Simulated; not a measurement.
# AlGaH (doublet): the correlation ladder at distance Al1–Ga2 = 4.874 Å, 6-31G, part 2 of 2

Gaussian basis; 6-31G, core rule «outside noble gas», up to 19 orbitals frozen. The steps go on from the part before.

## (11) CASSCF and MRCISD+Q, 7 electrons in 9 orbitals

File in.yaml:

```yaml
crystal:
  periodic: [false, false, false]
  atoms:
    - {symbol: Al, position_ang: [0.000000, 0.000000, 1.084067]}
    - {symbol: Ga, position_ang: [0.000000, 0.000000, -3.789933]}
    - {symbol: H, position_ang: [0.000000, 0.000000, 2.705867]}
basis:
  gaussian: {orbitals: 6-31G}
magnetization: {spin_polarized: false, initial_magnetization: 1}
correlation: {method: fic_mrcisd_q, electrons: outside_noble_gas, active_space: {window: {electrons: 7, orbitals: 9}, shells: [{species: Al, l: s, shell: 3}, {species: Al, l: p, shell: 3}, {species: Ga, l: s, shell: 4}, {species: Ga, l: p, shell: 4}, {species: H, l: s, shell: 1}]}}
```

Command:

```console
> dft run in.yaml --threads 1 --pin off --events-out ev --progress --plain --max-ram 2393MiB
```

The program printed (excerpt; [...] marks lines left out):

```text
Functional definition: HF
  name "HF"
  cite "Fock, Z. Phys. 61, 126 (1930) doi:10.1007/BF01340294"
  parent pbe
[...]
708 factors; integrals over basis functions are off by at most 1.5e-7 eV
[...]
mean field -58921.44450854 eV, -2165.3231472991 hartree, gradient 3.1e-7 eV, S^2 0.750000; 10 other end points of the search recorded, 0 dependent functions left out
reference -58921.44450854 eV, -2165.3231472991 hartree; 23, 22 occupied and 21, 22 virtual orbitals, 708 factors
state -58923.06757850 eV, -2165.3827940202 hartree
contracted CI cycle   1: correlation 0.00000000 eV, 0.0000000000 hartree, residual 4.01e0 eV
contracted CI cycle   2: correlation -0.39606835 eV, -0.0145552435 hartree, residual 1.22e0 eV
contracted CI cycle   3: correlation -0.42580292 eV, -0.0156479686 hartree, residual 3.81e-1 eV
contracted CI cycle   4: correlation -0.42844878 eV, -0.0157452023 hartree, residual 9.29e-2 eV
contracted CI cycle   5: correlation -0.42865915 eV, -0.0157529331 hartree, residual 2.51e-2 eV
contracted CI cycle   6: correlation -0.42867425 eV, -0.0157534882 hartree, residual 8.11e-3 eV
contracted CI cycle   7: correlation -0.42867566 eV, -0.0157535400 hartree, residual 2.04e-3 eV
contracted CI cycle   8: correlation -0.42867577 eV, -0.0157535440 hartree, residual 7.20e-4 eV
state -58923.06757850 eV, -2165.3827940202 hartree; corrected -58923.50314544 eV, -2165.3988008101 hartree
Total energy: -58923.50314544 eV, -2165.3988008101 hartree
Checks for a lower state left out: starts, orbital_swaps
```

It took 6 s on 1 thread of Arm Neoverse V2, shared host; peak memory 0.33 GiB.

From the report: 2,652 determinants; active occupations 1.97, 1.93, 1.91, 1.00, 0.05, 0.05, 0.04, 0.04, 0.03.

## (12) CASSCF and NEVPT2, 7 electrons in 9 orbitals

File in.yaml:

```yaml
crystal:
  periodic: [false, false, false]
  atoms:
    - {symbol: Al, position_ang: [0.000000, 0.000000, 1.084067]}
    - {symbol: Ga, position_ang: [0.000000, 0.000000, -3.789933]}
    - {symbol: H, position_ang: [0.000000, 0.000000, 2.705867]}
basis:
  gaussian: {orbitals: 6-31G}
magnetization: {spin_polarized: false, initial_magnetization: 1}
correlation: {method: sc_nevpt2, electrons: outside_noble_gas, active_space: {window: {electrons: 7, orbitals: 9}, shells: [{species: Al, l: s, shell: 3}, {species: Al, l: p, shell: 3}, {species: Ga, l: s, shell: 4}, {species: Ga, l: p, shell: 4}, {species: H, l: s, shell: 1}]}}
```

Same command.

The program printed (excerpt; [...] marks lines left out):

```text
Functional definition: HF
  name "HF"
  cite "Fock, Z. Phys. 61, 126 (1930) doi:10.1007/BF01340294"
  parent pbe
[...]
708 factors; integrals over basis functions are off by at most 1.5e-7 eV
[...]
mean field -58921.44450854 eV, -2165.3231472991 hartree, gradient 3.1e-7 eV, S^2 0.750000; 10 other end points of the search recorded, 0 dependent functions left out
reference -58921.44450854 eV, -2165.3231472991 hartree; 23, 22 occupied and 21, 22 virtual orbitals, 708 factors
state -58923.06757850 eV, -2165.3827940202 hartree
state -58923.06757850 eV, -2165.3827940202 hartree; corrected -58923.34718551 eV, -2165.3930693885 hartree
Total energy: -58923.34718551 eV, -2165.3930693885 hartree
Checks for a lower state left out: starts, orbital_swaps
```

It took 4.5 s on 1 thread of Arm Neoverse V2, shared host.

From the report: 2,652 determinants; active occupations 1.97, 1.93, 1.91, 1.00, 0.05, 0.05, 0.04, 0.04, 0.03.

## (13) Full CI

File in.yaml:

```yaml
crystal:
  periodic: [false, false, false]
  atoms:
    - {symbol: Al, position_ang: [0.000000, 0.000000, 1.084067]}
    - {symbol: Ga, position_ang: [0.000000, 0.000000, -3.789933]}
    - {symbol: H, position_ang: [0.000000, 0.000000, 2.705867]}
basis:
  gaussian: {orbitals: 6-31G}
magnetization: {spin_polarized: false, initial_magnetization: 1}
correlation: {method: fci, electrons: outside_noble_gas}
```

Launched as before.

The program printed (excerpt; [...] marks lines left out):

```text
Functional definition: HF
  name "HF"
  cite "Fock, Z. Phys. 61, 126 (1930) doi:10.1007/BF01340294"
  parent pbe
[...]
708 factors; integrals over basis functions are off by at most 1.5e-7 eV
[...]
mean field -58921.44450854 eV, -2165.3231472991 hartree, gradient 3.1e-7 eV, S^2 0.750000; 10 other end points of the search recorded, 0 dependent functions left out
[...]
determinant -58921.44450854 eV, -2165.3231472991 hartree, with singles and doubles -58923.49245864 eV, -2165.3984080773 hartree
determinant -58921.28983187 eV, -2165.3174630366 hartree, with singles and doubles -58923.36403845 eV, -2165.3936887223 hartree
determinant -58921.44450854 eV, -2165.3231472991 hartree, with singles and doubles -58923.49378063 eV, -2165.3984566597 hartree
determinant -58921.28983187 eV, -2165.3174630366 hartree, with singles and doubles -58923.36691415 eV, -2165.3937944026 hartree
19 core orbitals not correlated: weight in the atoms' cores, before any rotation towards them, 1.000 or more for the frozen orbitals, at most 0.000 for the correlated occupied ones
reference -58921.44450854 eV, -2165.3231472991 hartree; 4, 3 occupied and 21, 22 virtual orbitals, 708 factors
state -58923.51231197 eV, -2165.3991376738 hartree
Total energy: -58923.51231197 eV, -2165.3991376738 hartree
```

It took 1.9 min on 1 thread of Arm Neoverse V2, shared host; peak memory 0.95 GiB.

From the report: 7,273,250 determinants, symmetry B1.

## (14) Full CI in the symmetry of the determinant

in.yaml: that of step 13 with these lines changed.

```diff
@@ -7,3 +7,3 @@
 basis:
-  gaussian: {orbitals: 6-31G}
+  gaussian: {orbitals: 6-31G, occupation: {up: {"A1": 13, "A2": 1, "B1": 4, "B2": 5}, down: {"A1": 13, "A2": 1, "B1": 4, "B2": 4}}}
 magnetization: {spin_polarized: false, initial_magnetization: 1}
```

The command is unchanged.

The program printed (excerpt; [...] marks lines left out):

```text
Functional definition: HF
  name "HF"
  cite "Fock, Z. Phys. 61, 126 (1930) doi:10.1007/BF01340294"
  parent pbe
[...]
708 factors; integrals over basis functions are off by at most 1.5e-7 eV
[...]
mean field -58921.44450854 eV, -2165.3231472991 hartree, gradient 1.7e-6 eV, S^2 0.750000; 0 other end points of the search recorded, 0 dependent functions left out
[...]
19 core orbitals not correlated: weight in the atoms' cores, before any rotation towards them, 1.000 or more for the frozen orbitals, at most 0.000 for the correlated occupied ones
reference -58921.44450854 eV, -2165.3231472991 hartree; 4, 3 occupied and 21, 22 virtual orbitals, 708 factors
state -58923.51231198 eV, -2165.3991376740 hartree
Total energy: -58923.51231198 eV, -2165.3991376740 hartree
```

It took 35 s on 1 thread of Arm Neoverse V2, shared host; peak memory 0.84 GiB.

From the report: 7,273,250 determinants, symmetry B2.

## (15) How many determinants matter

Natural occupations of the FCI state about the gap (report; correlated orbitals 1 to 10): 1.968, 1.920, 1.896, 0.997, 0.045, 0.044, 0.036, 0.035, 0.030, 0.008. The count of effectively unpaired electrons, Σ n²(2 − n)², is 1.10; a single determinant of this spin has 1.

## (16) The ladder

The yardstick is full CI for this spin, exact in this basis with these frozen cores. Rows without a time come out of other runs: HF, MP2 and CCSD of CCSD(T), CCSDT of CCSDT(Q), CASSCF and MRCISD of the multireference runs. The times of RCCSD(T), UCCSD(T) include forces.

Differences are taken before rounding.

| method | energy from the lowest RHF (kJ/mol) | from FCI (kJ/mol) | time |
| --- | --- | --- | --- |
| RHF | 0.0 | +199.5 |  |
| UHF | -0.7 | +198.9 |  |
| RMP2 | -125.3 | +74.2 |  |
| UMP2 | -125.3 | +74.2 |  |
| CISD | -186.0 | +13.5 | 1.9 s |
| RCCSD | -197.7 | +1.8 |  |
| UCCSD | -197.8 | +1.8 |  |
| RCCSD(T) | -198.9 | +0.7 | 6 s |
| UCCSD(T) | -198.9 | +0.6 | 14 s |
| BCCD(T) | -198.9 | +0.6 | 4.8 s |
| RCCSDT | -199.4 | +0.2 |  |
| UCCSDT | -199.4 | +0.1 |  |
| RCCSDT(Q) | -199.5 | 0.0 | 8.5 s |
| UCCSDT(Q) | -199.5 | 0.0 | 17 s |
| CASSCF pair | -38.6 | +160.9 |  |
| NEVPT2 pair | -134.4 | +65.1 | 6.5 s |
| MRCISD pair | -191.0 | +8.5 |  |
| MRCISD+Q pair | -204.7 | -5.1 | 7 s |
| CASSCF valence | -156.6 | +42.9 |  |
| NEVPT2 valence | -183.6 | +15.9 | 4.5 s |
| MRCISD valence | -198.0 | +1.5 |  |
| MRCISD+Q valence | -198.6 | +0.9 | 6 s |
| FCI | -199.5 | 0 | 1.9 min |

Among the levels timed on like hardware and quicker than the yardstick, those that no quicker one beats, quickest first: CISD (1.9 s, +13.5 kJ/mol); BCCD(T) (4.8 s, +0.6 kJ/mol); RCCSDT(Q) (8.5 s, 0.0 kJ/mol); UCCSDT(Q) (17 s, 0.0 kJ/mol).

## (17) Summary of results

This closing draws on all 2 parts.

```
                         quantity                                                                                                              value
         FCI below the RHF energy                                                                                                         -2.0679 eV
                    RMP2 from FCI                                                                                                       +74.2 kJ/mol
                    UMP2 from FCI                                                                                                       +74.2 kJ/mol
                   RCCSD from FCI                                                                                                        +1.8 kJ/mol
                RCCSD(T) from FCI                                                                                                        +0.7 kJ/mol
                UCCSD(T) from FCI                                                                                                        +0.6 kJ/mol
               RCCSDT(Q) from FCI                                                                                                         0.0 kJ/mol
               UCCSDT(Q) from FCI                                                                                                         0.0 kJ/mol
             NEVPT2 pair from FCI                                                                                                       +65.1 kJ/mol
           MRCISD+Q pair from FCI                                                                                                        -5.1 kJ/mol
          NEVPT2 valence from FCI                                                                                                       +15.9 kJ/mol
levels within 1 kcal/mol (43 meV)  RCCSD, UCCSD, RCCSD(T), UCCSD(T), BCCD(T), RCCSDT, UCCSDT, RCCSDT(Q), UCCSDT(Q), MRCISD valence, MRCISD+Q valence
                    T1 diagnostic                                                                                                              0.013
   effectively unpaired electrons                                                                                                               1.10
```

In words: RCCSD(T) lands +0.7 kJ/mol from the yardstick (0.3 % of the correlation energy). MRCISD+Q pair falls below full CI: the +Q correction isn't variational, and the cores differ from full CI's. One determinant dominates. Of the multireference levels listed MRCISD+Q valence comes nearest in total energy (+0.9 kJ/mol), which doesn't show that its space is the better one. These misses are within one basis, not against nature; the frozen cores of restricted and unrestricted runs differ, which can shift their rows.

UCCSDT(Q) reaches 0.0 kJ/mol from the reference in 17 s, where FCI took 1.9 min; the quickest level in the cost chart, CISD, takes 1.9 s and misses by 13.5 kJ/mol.
